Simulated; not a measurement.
# C₂H₄AlFO: one molecule under many settings, part 2 of 2

Gaussian basis; the settings change from run to run. Earlier steps stand in the parts before.

## 7. B97M-V/x2c-TZVPPall

Set apart from the defaults: multiplicity 3, restricted open-shell orbitals, relativity set to scalar.

in.yaml

```yaml
crystal:
  periodic: [false, false, false]
  atoms:
    - {symbol: O, position_ang: [-1.184988, 1.914937, -1.319154]}
    - {symbol: Al, position_ang: [-0.407656, 0.744216, -0.394774]}
    - {symbol: C, position_ang: [0.760035, -0.739839, -0.143581]}
    - {symbol: C, position_ang: [-0.061470, -0.351263, 1.129147]}
    - {symbol: F, position_ang: [-0.727673, -1.381371, 1.758913]}
    - {symbol: H, position_ang: [-0.930177, 2.186397, -2.199431]}
    - {symbol: H, position_ang: [0.235492, -1.543535, -0.680807]}
    - {symbol: H, position_ang: [1.809270, -1.004178, -0.029467]}
    - {symbol: H, position_ang: [0.595669, 0.128435, 1.862156]}
basis:
  gaussian: {orbitals: x2c-TZVPPall}
magnetization: {spin_polarized: false, initial_magnetization: 2}
hamiltonian: {xc: {name: B97M-V}, pseudopotentials: {relativity: scalar}}
output: {forces: true}
```

Started as:

```bash
dft run in.yaml --threads 2 --pin off --events-out ev --progress --plain --max-ram 4352MiB
```

The program printed, shortened:

```text
Functional definition: B97M-V
  name "B97M-V"
  cite "Mardirossian & Head-Gordon, J. Chem. Phys. 142, 074111 (2015) doi:10.1063/1.4907719"
  cite "Becke, J. Chem. Phys. 107, 8554 (1997) doi:10.1063/1.475007"
  cite "Vydrov & Van Voorhis, J. Chem. Phys. 133, 244103 (2010) doi:10.1063/1.3521275"
  # Of w^i u^j: cxij and so on, Table III.
[...]
  gx(w, u) = cx00 + cx01*u + cx02*u^2 + (cx10 + cx11*u)*w
  gss(w, u) = css00 + css02*u^2 + css10*w + (css32*w^3 + css42*w^4)*u^2
  gos(w, u) = cos00 + cos01*u + cos03*u^3 + cos10*w + cos32*w^3*u^2
[...]
      + integral(e_c_pw_mod_opposite_spin*gos(b97_w_opposite, b97_u_opposite)) + vv10(b, c)
1170 factors; their error is unknown
[...]
mean field -13512.49003743 eV, -496.5748497809 hartree, gradient 1.7e-5 eV, S^2 2.000000; 9 other end points of the search recorded, 0 dependent functions left out
[...]
Total energy: -13512.49010090 eV, -496.5748521134 hartree
Relativity: scalar
Atom 0 at    -1.184988     1.914937    -1.319154 Å, force    -0.142434     0.033302    -0.341557 eV/Å
Atom 1 at    -0.407656     0.744216    -0.394774 Å, force    -1.492886     3.770805    -2.655887 eV/Å
Atom 2 at     0.760035    -0.739839    -0.143581 Å, force    -1.469477    -1.703448     2.480609 eV/Å
Atom 3 at    -0.061470    -0.351263     1.129147 Å, force     4.262387    -5.151191     1.440957 eV/Å
Atom 4 at    -0.727673    -1.381371     1.758913 Å, force    -0.375634     1.101925    -0.697331 eV/Å
Atom 5 at    -0.930177     2.186397    -2.199431 Å, force    -0.021800     0.124375    -0.232047 eV/Å
Atom 6 at     0.235492    -1.543535    -0.680807 Å, force    -0.055560     0.295172     0.091249 eV/Å
Atom 7 at     1.809270    -1.004178    -0.029467 Å, force    -0.036172     0.993354     0.003933 eV/Å
Atom 8 at     0.595669     0.128435     1.862156 Å, force    -0.668424     0.535705    -0.089926 eV/Å
Dipole moment:     0.497569    -0.313911    -0.042721 e Å
```

It took 3.4 min on 2 threads of Arm Neoverse N1, shared host; peak memory 0.87 GiB.

Largest force 6.840 eV/Å, dipole 2.83 D.

## 8. r2SCAN/6-31++G**

This run has unrestricted orbitals, a grid of angular degree 11, a point charge of 2.00 e beside it, D4 dispersion.

in.yaml, as its differences from that of step 7:

```diff
@@ -13,5 +13,5 @@
 basis:
-  gaussian: {orbitals: x2c-TZVPPall}
-magnetization: {spin_polarized: false, initial_magnetization: 2}
-hamiltonian: {xc: {name: B97M-V}, pseudopotentials: {relativity: scalar}}
+  gaussian: {orbitals: "6-31++G**", final_grid: {core_spheres: 5, valence_spheres: 4, degree: 11}, point_charges: [{charge: 2.00, position_ang: [4.580, 0.966, 0.411]}]}
+magnetization: {spin_polarized: true, initial_magnetization: 0}
+hamiltonian: {xc: {name: r2SCAN}, dispersion: d4}
 output: {forces: true}
```

Same command.

The program printed, shortened:

```text
Functional definition: r2SCAN
  name "r2SCAN"
  cite "Furness, Kaplan, Ning, Perdew & Sun, J. Phys. Chem. Lett. 11, 8208 (2020) doi:10.1021/acs.jpclett.0c02405"
  cite "Furness, Kaplan, Ning, Perdew & Sun, J. Phys. Chem. Lett. 11, 9248 (2020) doi:10.1021/acs.jpclett.0c03077"
  parent r2scan
[...]
1165 factors; their error is unknown
[...]
a density is far from that of the atoms, so the factors are made again for it
1160 factors; integrals over basis functions are off by at most 6.6e-4 eV
mean field -13496.30780239 eV, -495.9801636118 hartree, gradient 1.9e-5 eV, S^2 0.725119; 0 other end points of the search recorded, 0 dependent functions left out
[...]
reference -13496.30785222 eV, -495.9801654431 hartree; 23, 23 occupied and 100, 100 virtual orbitals, 1160 factors
Total energy: -13496.34362974 eV, -495.9814802425 hartree
Atom 0 at    -1.184988     1.914937    -1.319154 Å, force     0.659725    -0.746734     0.913508 eV/Å
Atom 1 at    -0.407656     0.744216    -0.394774 Å, force    -0.865408     1.974263    -1.908644 eV/Å
Atom 2 at     0.760035    -0.739839    -0.143581 Å, force     1.038391    -0.487144     1.637059 eV/Å
Atom 3 at    -0.061470    -0.351263     1.129147 Å, force     1.984999    -2.960592     0.825677 eV/Å
Atom 4 at    -0.727673    -1.381371     1.758913 Å, force    -0.149580     1.038481    -0.840474 eV/Å
Atom 5 at    -0.930177     2.186397    -2.199431 Å, force    -0.272694     0.277934    -0.515144 eV/Å
Atom 6 at     0.235492    -1.543535    -0.680807 Å, force    -0.048366    -0.017942    -0.158747 eV/Å
Atom 7 at     1.809270    -1.004178    -0.029467 Å, force     0.236231     1.554658     0.036167 eV/Å
Atom 8 at     0.595669     0.128435     1.862156 Å, force    -0.241234     0.622229     0.386999 eV/Å
Dipole moment:    -2.522064     0.090038    -0.552102 e Å
```

It took 41 s on 2 threads of Arm Neoverse N1, shared host; peak memory 0.28 GiB.

Largest force 3.659 eV/Å, dipole 12.41 D, ⟨S²⟩ 0.725. The spin excess of 0.73 shows a contaminated determinant.

## 9. B97/def2-mTZVP

Options: atoms shaken by 0.08 Å.

in.yaml

```yaml
crystal:
  periodic: [false, false, false]
  atoms:
    - {symbol: O, position_ang: [-1.099187, 1.755729, -1.284557]}
    - {symbol: Al, position_ang: [-0.313440, 0.779877, -0.361648]}
    - {symbol: C, position_ang: [0.826939, -0.753449, -0.128604]}
    - {symbol: C, position_ang: [-0.049655, -0.488131, 1.044086]}
    - {symbol: F, position_ang: [-0.713232, -1.466453, 1.748998]}
    - {symbol: H, position_ang: [-0.781650, 2.163735, -2.374645]}
    - {symbol: H, position_ang: [0.268098, -1.670336, -0.672165]}
    - {symbol: H, position_ang: [1.729408, -0.987531, 0.010242]}
    - {symbol: H, position_ang: [0.541666, 0.101804, 1.948463]}
basis:
  gaussian: {orbitals: def2-mTZVP}
hamiltonian: {xc: {name: B97}}
output: {forces: true}
```

Same command.

The program printed, shortened:

```text
Functional definition: B97
  name "B97"
  cite "Becke, J. Chem. Phys. 107, 8554 (1997) doi:10.1063/1.475007"
[...]
      + integral(e_c_pw_opposite_spin*poly(b97_u_opposite, cos0, cos1, cos2))
1047 factors; integrals over basis functions are off by at most 1.1e-3 eV
[...]
mean field -13496.38461720 eV, -495.9829865040 hartree, gradient 3.8e-5 eV, S^2 0.000000; 0 other end points of the search recorded, 0 dependent functions left out
[...]
reference -13496.38464422 eV, -495.9829874969 hartree; 23, 23 occupied and 92, 92 virtual orbitals, 1047 factors
Total energy: -13496.38464422 eV, -495.9829874969 hartree
Atom 0 at    -1.099187     1.755729    -1.284557 Å, force    -1.197580     5.772850    -8.686230 eV/Å
Atom 1 at    -0.313440     0.779877    -0.361648 Å, force     2.303624    -4.034609     2.927192 eV/Å
Atom 2 at     0.826939    -0.753449    -0.128604 Å, force    -7.319351    -0.833078    -2.958909 eV/Å
Atom 3 at    -0.049655    -0.488131     1.044086 Å, force     0.289862     3.174250     4.206211 eV/Å
Atom 4 at    -0.713232    -1.466453     1.748998 Å, force    -0.254704    -0.873455    -0.334841 eV/Å
Atom 5 at    -0.781650     2.163735    -2.374645 Å, force    -1.550233    -2.025724     5.421533 eV/Å
Atom 6 at     0.268098    -1.670336    -0.672165 Å, force     1.179638     1.896224     0.458452 eV/Å
Atom 7 at     1.729408    -0.987531     0.010242 Å, force     7.362741    -1.985940     1.130386 eV/Å
Atom 8 at     0.541666     0.101804     1.948463 Å, force    -0.813998    -1.090518    -2.163795 eV/Å
Dipole moment:     0.270221     0.605552    -0.629609 e Å
```

It took 10 s on 2 threads of Arm Neoverse N1, shared host; peak memory 0.27 GiB.

Largest force 10.498 eV/Å, dipole 4.39 D.

## 10. B97M-V/pcseg-2

This run has the search for lower states set to light.

in.yaml

```yaml
crystal:
  periodic: [false, false, false]
  atoms:
    - {symbol: O, position_ang: [-1.184988, 1.914937, -1.319154]}
    - {symbol: Al, position_ang: [-0.407656, 0.744216, -0.394774]}
    - {symbol: C, position_ang: [0.760035, -0.739839, -0.143581]}
    - {symbol: C, position_ang: [-0.061470, -0.351263, 1.129147]}
    - {symbol: F, position_ang: [-0.727673, -1.381371, 1.758913]}
    - {symbol: H, position_ang: [-0.930177, 2.186397, -2.199431]}
    - {symbol: H, position_ang: [0.235492, -1.543535, -0.680807]}
    - {symbol: H, position_ang: [1.809270, -1.004178, -0.029467]}
    - {symbol: H, position_ang: [0.595669, 0.128435, 1.862156]}
basis:
  gaussian: {orbitals: pcseg-2}
hamiltonian: {xc: {name: B97M-V}}
scf: {lower_state_search: light}
output: {forces: true}
```

Same command.

The program printed, shortened:

```text
Functional definition: B97M-V
  name "B97M-V"
  cite "Mardirossian & Head-Gordon, J. Chem. Phys. 142, 074111 (2015) doi:10.1063/1.4907719"
  cite "Becke, J. Chem. Phys. 107, 8554 (1997) doi:10.1063/1.475007"
  cite "Vydrov & Van Voorhis, J. Chem. Phys. 133, 244103 (2010) doi:10.1063/1.3521275"
  # Of w^i u^j: cxij and so on, Table III.
[...]
  gx(w, u) = cx00 + cx01*u + cx02*u^2 + (cx10 + cx11*u)*w
  gss(w, u) = css00 + css02*u^2 + css10*w + (css32*w^3 + css42*w^4)*u^2
  gos(w, u) = cos00 + cos01*u + cos03*u^3 + cos10*w + cos32*w^3*u^2
[...]
      + integral(e_c_pw_mod_opposite_spin*gos(b97_w_opposite, b97_u_opposite)) + vv10(b, c)
1097 factors; their error is unknown
[...]
mean field -13499.19100715 eV, -496.0861194325 hartree, gradient 5.7e-5 eV, S^2 0.000000; 0 other end points of the search recorded, 0 dependent functions left out
[...]
Total energy: -13499.19108479 eV, -496.0861222858 hartree
Atom 0 at    -1.184988     1.914937    -1.319154 Å, force     0.127056    -0.024708    -0.165482 eV/Å
Atom 1 at    -0.407656     0.744216    -0.394774 Å, force     0.035801    -0.045862     0.004810 eV/Å
Atom 2 at     0.760035    -0.739839    -0.143581 Å, force     0.024361    -0.037776    -0.088734 eV/Å
Atom 3 at    -0.061470    -0.351263     1.129147 Å, force     0.103787     0.269645     0.003638 eV/Å
Atom 4 at    -0.727673    -1.381371     1.758913 Å, force    -0.006956    -0.111502     0.055906 eV/Å
Atom 5 at    -0.930177     2.186397    -2.199431 Å, force    -0.074240    -0.057759     0.219290 eV/Å
Atom 6 at     0.235492    -1.543535    -0.680807 Å, force     0.100316     0.128495     0.106195 eV/Å
Atom 7 at     1.809270    -1.004178    -0.029467 Å, force    -0.200276    -0.000896    -0.008226 eV/Å
Atom 8 at     0.595669     0.128435     1.862156 Å, force    -0.109850    -0.119636    -0.127397 eV/Å
Dipole moment:     0.228189     0.385687    -0.541329 e Å
```

Run time: 27 s. Hardware: 2 threads of Arm Neoverse N1, shared host; peak memory 0.31 GiB.

Largest force 0.289 eV/Å, dipole 3.38 D.

## 11. All runs side by side

```tsv
level	charge	multiplicity	geometry	functions	energy (eV)	time
wB97X-V/cc-pVTZ	1	2	relaxed	210	-13490.335	49 s
wB97X-V/def2-TZVP	0	1	shaken	185	-13514.188	17 s
B3LYP5/6-31++G**	1	2	relaxed	123	-13486.757	18 s
RPBE/6-31G	1	2	relaxed	57	-13487.141	3.4 s
HF/aug-cc-pVTZ	0	1	relaxed	326	-13452.376	7 s
B97M-V/x2c-TZVPPall	0	3	relaxed	222	-13512.490	3.4 min
r2SCAN/6-31++G**	0	1	relaxed, point charge	123	-13496.344	41 s
B97/def2-mTZVP	0	1	shaken	115	-13496.385	10 s
B97M-V/pcseg-2	0	1	relaxed	210	-13499.191	27 s
```

## 12. Results

What follows sums up all 2 parts.

```
                                         quantity                         value
                                             runs                             9
                                         quickest             RPBE/6-31G, 3.4 s
                                          slowest  B97M-V/x2c-TZVPPall, 3.4 min
spread of total energies, same state and geometry                       46.8 eV
```

**Reading.** B97M-V/x2c-TZVPPall took 60 times as long as RPBE/6-31G. The jobs differ in tasks and options as well as level. Total energies at one charge and spin differ by 47 eV between levels, so only differences within one level mean anything. At the PBE0-D4/def2-TZVP geometry and in the same state, runs without warnings or point charges leave forces up to 0.29 eV/Å (B97M-V/pcseg-2), against 10.5 eV/Å where the atoms were moved.
